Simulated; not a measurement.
# Ta: response to strain

Ta is deformed so: zz strain of +3 %. What stress and forces result, by LAPW, PAW and all-electron datasets made for the crystal?

Computed with an electronic-structure code (DFT PBE, scalar-relativistic, unless a step's input says otherwise).

### 1 The structure to begin with

Symmetry: Fm-3m, No. 225, cubic system. Conventional cell: a = 4.220 Å, b = 4.220 Å, c = 4.220 Å, α = 90.00°, β = 90.00°, γ = 90.00°. Around Ta (site symmetry m-3m) lie 12 Ta at 2.98 Å.

Coordinates:

```
Ta
1.0
     0.00000    2.11000    2.11000
     2.11000    0.00000    2.11000
     2.11000    2.11000    0.00000
Ta
1
Direct
  0.00000 0.00000 0.00000
```

### 2 After the deformation

Space group Fm-3m before, I4/mmm after.

### 3 Full-potential LAPW

input.yaml reads:

```yaml
crystal:
  lattice:
    - [0.0, 2.11, 2.1733]
    - [2.11, 0.0, 2.1733]
    - [2.11, 2.11, 0.0]
  atoms:
    - { symbol: Ta, position: [0.0, 0.0, 0.0] }
kpoints:
  mp_grid: { grid: [15, 15, 15] }
  band_path:
    path:
      - [0.0, 0.0, 0.0]
      - [0.0, 0.5, 0.5]
      - [0.25, 0.75, 0.5]
      - [0.0, 0.5, 0.0]
      - [0.0, 0.0, 0.0]
      - [0.5, 0.5, 0.0]
      - [0.3678244886, 0.6321755114, 0.0]
      - [-0.3678244886, 0.3678244886, 0.0]
      - [0.0, 0.0, 0.0]
    npoints: 5
scf:
  occupations: { method: fermi_dirac, width: 0.08 }
hamiltonian:
  xc: pbe
  pseudopotentials: { kind: all_electron, lapw: { basis_error: 0.0005 } }
output:
  forces: true
  stress: true
  eigenvalues: true
```

The run is started by

```bash
dft run input.yaml --threads 1 --pin off --max-ram 3072MiB --backend cpu --events-out ev --progress --plain --runs-dir out
```

The log of the run (excerpt; [...] marks lines left out):

```text
LAPW: plane waves up to 8.153 Å⁻¹, error target 5.0e-4 eV per atom; small_component_spin mean_spin; Ta in spheres of 1.492 Å, 37 of its electrons in bands, Dirac shells []
[...]
Pseudopotentials: kind: all_electron
Pseudopotential: Ta, LAPW, valence charge 37, Koelling and Harmon's equation, gaussian nucleus
Functional definition: PBE
[...]
Crystal: 1 atoms, lattice volume = 19.351 Å³
Basis set: ecut = 253.25163613389373 eV, 169 PW (Γ), exchange–correlation at level 2
Bands: 23, of which v1, the nominal top of the filled ones, is band 19 counted from 1 (18 counted from 0)
Symmetry: 16 space group operations
Space group: I4/mmm (ITA 139), of the structure as read, at distance tolerance 2.7e-5 Å
k-points: 288 of 3375
[...]
SCF iter   1: F=—  HF=-424569.037774 eV  |F-HF|=—  |Δ(HF+E_count)|=         —  Δρ=2.80e-2  dr2=9.45e-2  ethr=2.54e-4  ⟨swp⟩=2.9  Hψ=41757  notcnv=0
[...]
the basis was enlarged: its passes take 451.0 KiB over the memory plan, 1 of 1 planned eigensolver slots
[...]
SCF iter   8: F=-424568.872260 eV  HF=-424568.872260 eV  |F-HF|=3.21e-8  |Δ(HF+E_count)|=   2.63e-7  Δρ=2.18e-5  dr2=9.20e-8  ethr=5.18e-9  ⟨swp⟩=2.0  Hψ=19574  notcnv=0
[...]
NSCF: frozen V_eff on 41 k-points
SCF converged after 8 iterations
Free energy (F): -424568.872260 eV
[...]
E sigma→0 (E₀):  -424568.857558 eV
Entropy (-TS):   -0.029403 eV (-29.403 meV/atom)
Fermi energy:    23.255950 eV
[...]
--- Forces (eV/Å), atoms counted from 1 ---
  atom   1  Ta    -0.00000000     0.00000000     0.00000000
[...]
--- Stress (GPa, compression-positive) ---
       -5.971870       0.000000       0.000000
        0.000000      -5.971870       0.000000
        0.000000       0.000000      -2.725775
  P = ⅓ Tr σ = -4.8898 GPa (-48.898 kbar)
--- Band table (eV; the first three rows and the last of 288) ---
  k-point 0: bands = ["-193.3072", "-193.2986", "-193.2827", "-193.2827", "-193.2824", "-44.3882", "-10.4273", "-10.4239", "-10.4239", "3.8094", "3.8094", "3.8122", "3.8153", "3.8627", "3.8697", "3.8697", "15.2744", "23.4701", "23.8493", "23.8493", "26.3215", "26.8566", "35.3191"]
[...]
```

Wall time 29 s (1 thread of Arm Neoverse V2, shared host); peak memory 0.5 GiB.

In short: pressure -4.89 GPa; no gap.

### 4 PAW on the default files

input.yaml reads:

```yaml
crystal:
  lattice:
    - [0.0, 2.11, 2.1733]
    - [2.11, 0.0, 2.1733]
    - [2.11, 2.11, 0.0]
  atoms:
    - { symbol: Ta, position: [0.0, 0.0, 0.0] }
kpoints:
  mp_grid: { grid: [15, 15, 15] }
scf:
  occupations: { method: fermi_dirac, width: 0.08 }
hamiltonian:
  xc: pbe
  pseudopotentials: { kind: paw }
output:
  forces: true
  stress: true
  eigenvalues: true
  efg: { contact_densities: true }
```

The run is started by

```bash
dft run input.yaml --threads 1 --pin off --max-ram 3072MiB --backend cpu --events-out ev --progress --plain --runs-dir out
```

The log of the run (excerpt; [...] marks lines left out):

```text
Ta: output.efg is read without spin–orbit coupling, which moves field gradients at and beside such atoms by some per cent and up to a factor of two; PAW files take it under magnetization.noncollinear and magnetization.spin_orbit
[...]
Pseudopotentials: kind: paw
Pseudopotential: Ta, paw, valence charge 13, recommended cutoff 420 eV (normal)
[... 1 set-up line as earlier in the session ...]
[...]
Crystal: 1 atoms, lattice volume = 19.351 Å³
Basis set: ecut = 420 eV, 363 PW (Γ), exchange–correlation on 48×48×40 points (8 copies of the dense FFT grid, shifted against one another)
Bands: 11, of which v1, the nominal top of the filled ones, is band 7 counted from 1 (6 counted from 0)
[... 2 set-up lines as earlier in the session ...]
k-points: 288 of 3375
[...]
SCF converged after 6 iterations
Free energy (F): -9932.018051 eV
[...]
E sigma→0 (E₀):  -9932.003370 eV
Entropy (-TS):   -0.029361 eV (-29.361 meV/atom)
Fermi energy:    17.518852 eV
[...]
--- Forces (eV/Å), atoms counted from 1 ---
  atom   1  Ta    -0.00000000     0.00000000     0.00000000
[...]
--- Stress (GPa, compression-positive) ---
       -6.013737       0.000000       0.000000
        0.000000      -6.013737       0.000000
        0.000000      -0.000000      -2.796630
  P = ⅓ Tr σ = -4.9414 GPa (-49.414 kbar)
--- PAW observables at the nuclei: V_zz in 10²¹ V/m², potentials from the cell's mean, atoms counted from 1 ---
  atom   1  Ta V_zz =    -4.008198   η = 0.0000   by run symmetry: allowed
            electrostatic potential = -14499.430633 V   contact ρ = 8154560.527986 e/Å³
--- Band table (eV; the first three rows and the last of 288) ---
  k-point 0: bands = ["-50.1213", "-16.1585", "-16.1556", "-16.1556", "9.5405", "17.7355", "18.1149", "18.1149", "20.5876", "21.1223", "29.6093"]
[...]
```

It took 3.8 s on 1 thread of Arm Neoverse V2, shared host; peak memory 0.38 GiB.

This run gives: pressure -4.94 GPa; no gap; Vzz Ta -4.01 (η = 0.00) (10²¹ V/m²).

### 5 Datasets made for this crystal

Changes to input.yaml since step 4:

```diff
@@ -13,3 +13,3 @@
   xc: pbe
-  pseudopotentials: { kind: paw }
+  pseudopotentials: { kind: all_electron, datasets: crystal }
 output:
```

The run is started by

```bash
dft run input.yaml --threads 1 --pin off --max-ram 3072MiB --backend cpu --events-out ev --progress --plain --runs-dir out
```

The log of the run (excerpt; [...] marks lines left out):

```text
[...]
Ta: output.efg is read without spin–orbit coupling, which moves field gradients at and beside such atoms by some per cent and up to a factor of two; PAW files take it under magnetization.noncollinear and magnetization.spin_orbit
[...]
[... 1 set-up line as earlier in the session ...]
Pseudopotential: Ta, paw, valence charge 27, recommended cutoff 240 eV (normal), Koelling and Harmon's equation, gaussian nucleus
[... 1 set-up line as earlier in the session ...]
[...]
Crystal: 1 atoms, lattice volume = 19.351 Å³
Basis set: ecut = 240 eV, 169 PW (Γ), exchange–correlation on 32×32×32 points (8 copies of the dense FFT grid, shifted against one another)
Bands: 11, of which v1, the nominal top of the filled ones, is band 7 counted from 1 (6 counted from 0)
[... 2 set-up lines as earlier in the session ...]
k-points: 288 of 3375
[...]
Fermi energy:    23.255942 eV
[...]
  The terms above E_closure are by the made datasets' own strengths, without shells solved beside the bands.
--- Forces (eV/Å), atoms counted from 1 ---
  atom   1  Ta     0.00000000     0.00000000    -0.00000000
[...]
--- Stress (GPa, compression-positive) ---
       -5.971935       0.000000       0.000000
        0.000000      -5.971935       0.000000
        0.000000       0.000000      -2.726084
  P = ⅓ Tr σ = -4.8900 GPa (-48.900 kbar)
  It holds what live shells' own plane waves past their cutoff add
--- PAW observables at the nuclei: V_zz in 10²¹ V/m², potentials from the cell's mean, atoms counted from 1 ---
  atom   1  Ta V_zz =    -3.836549   η = 0.0000   by run symmetry: allowed
            electrostatic potential = -14499.415743 V   contact ρ = 8150701.188675 e/Å³
--- Band table (eV; the first three rows and the last of 288) ---
  k-point 0: bands = ["-44.3882", "-10.4273", "-10.4238", "-10.4238", "15.2744", "23.4701", "23.8492", "23.8492", "26.3215"]
[...]
```

It took 20 s on 1 thread of Arm Neoverse V2, shared host; peak memory 0.68 GiB.

In short: pressure -4.89 GPa; no gap; Vzz Ta -3.84 (η = 0.00) (10²¹ V/m²).

### 6 Stress and forces compared

Stress (GPa, compression positive):

| method | xx | yy | zz | yz | xz | xy |
| --- | --- | --- | --- | --- | --- | --- |
| LAPW | -5.97 | -5.97 | -2.73 | 0.00 | 0.00 | 0.00 |
| PAW | -6.01 | -6.01 | -2.80 | 0.00 | 0.00 | 0.00 |
| crystal datasets | -5.97 | -5.97 | -2.73 | 0.00 | 0.00 | 0.00 |

```
          method  pressure (GPa)  Vzz Ta (10²¹ V/m²)  SCF cycles, all passes
            LAPW           -4.89                   –                       8
             PAW           -4.94               -4.01                       6
crystal datasets           -4.89               -3.84                       7
```

### 7 Outcome

| quantity | value |
| --- | --- |
| pressure | LAPW -4.89, PAW -4.94, crystal datasets -4.89 GPa |
| largest shear or deviatoric stress (LAPW) | 2.16 GPa |

What this shows: The largest part of the stress beyond the pressure is 2.16 GPa in size, in the zz component. No run of the undeformed cell stands beside it, so the pressure holds what the given cell had before the change. PAW: stress within 0.07 GPa of LAPW. Crystal datasets: stress within 0.01 GPa of LAPW. Spin-orbit coupling is left out, though the cell holds Ta; in elements this heavy it can shift bands and gaps by tenths of an eV.
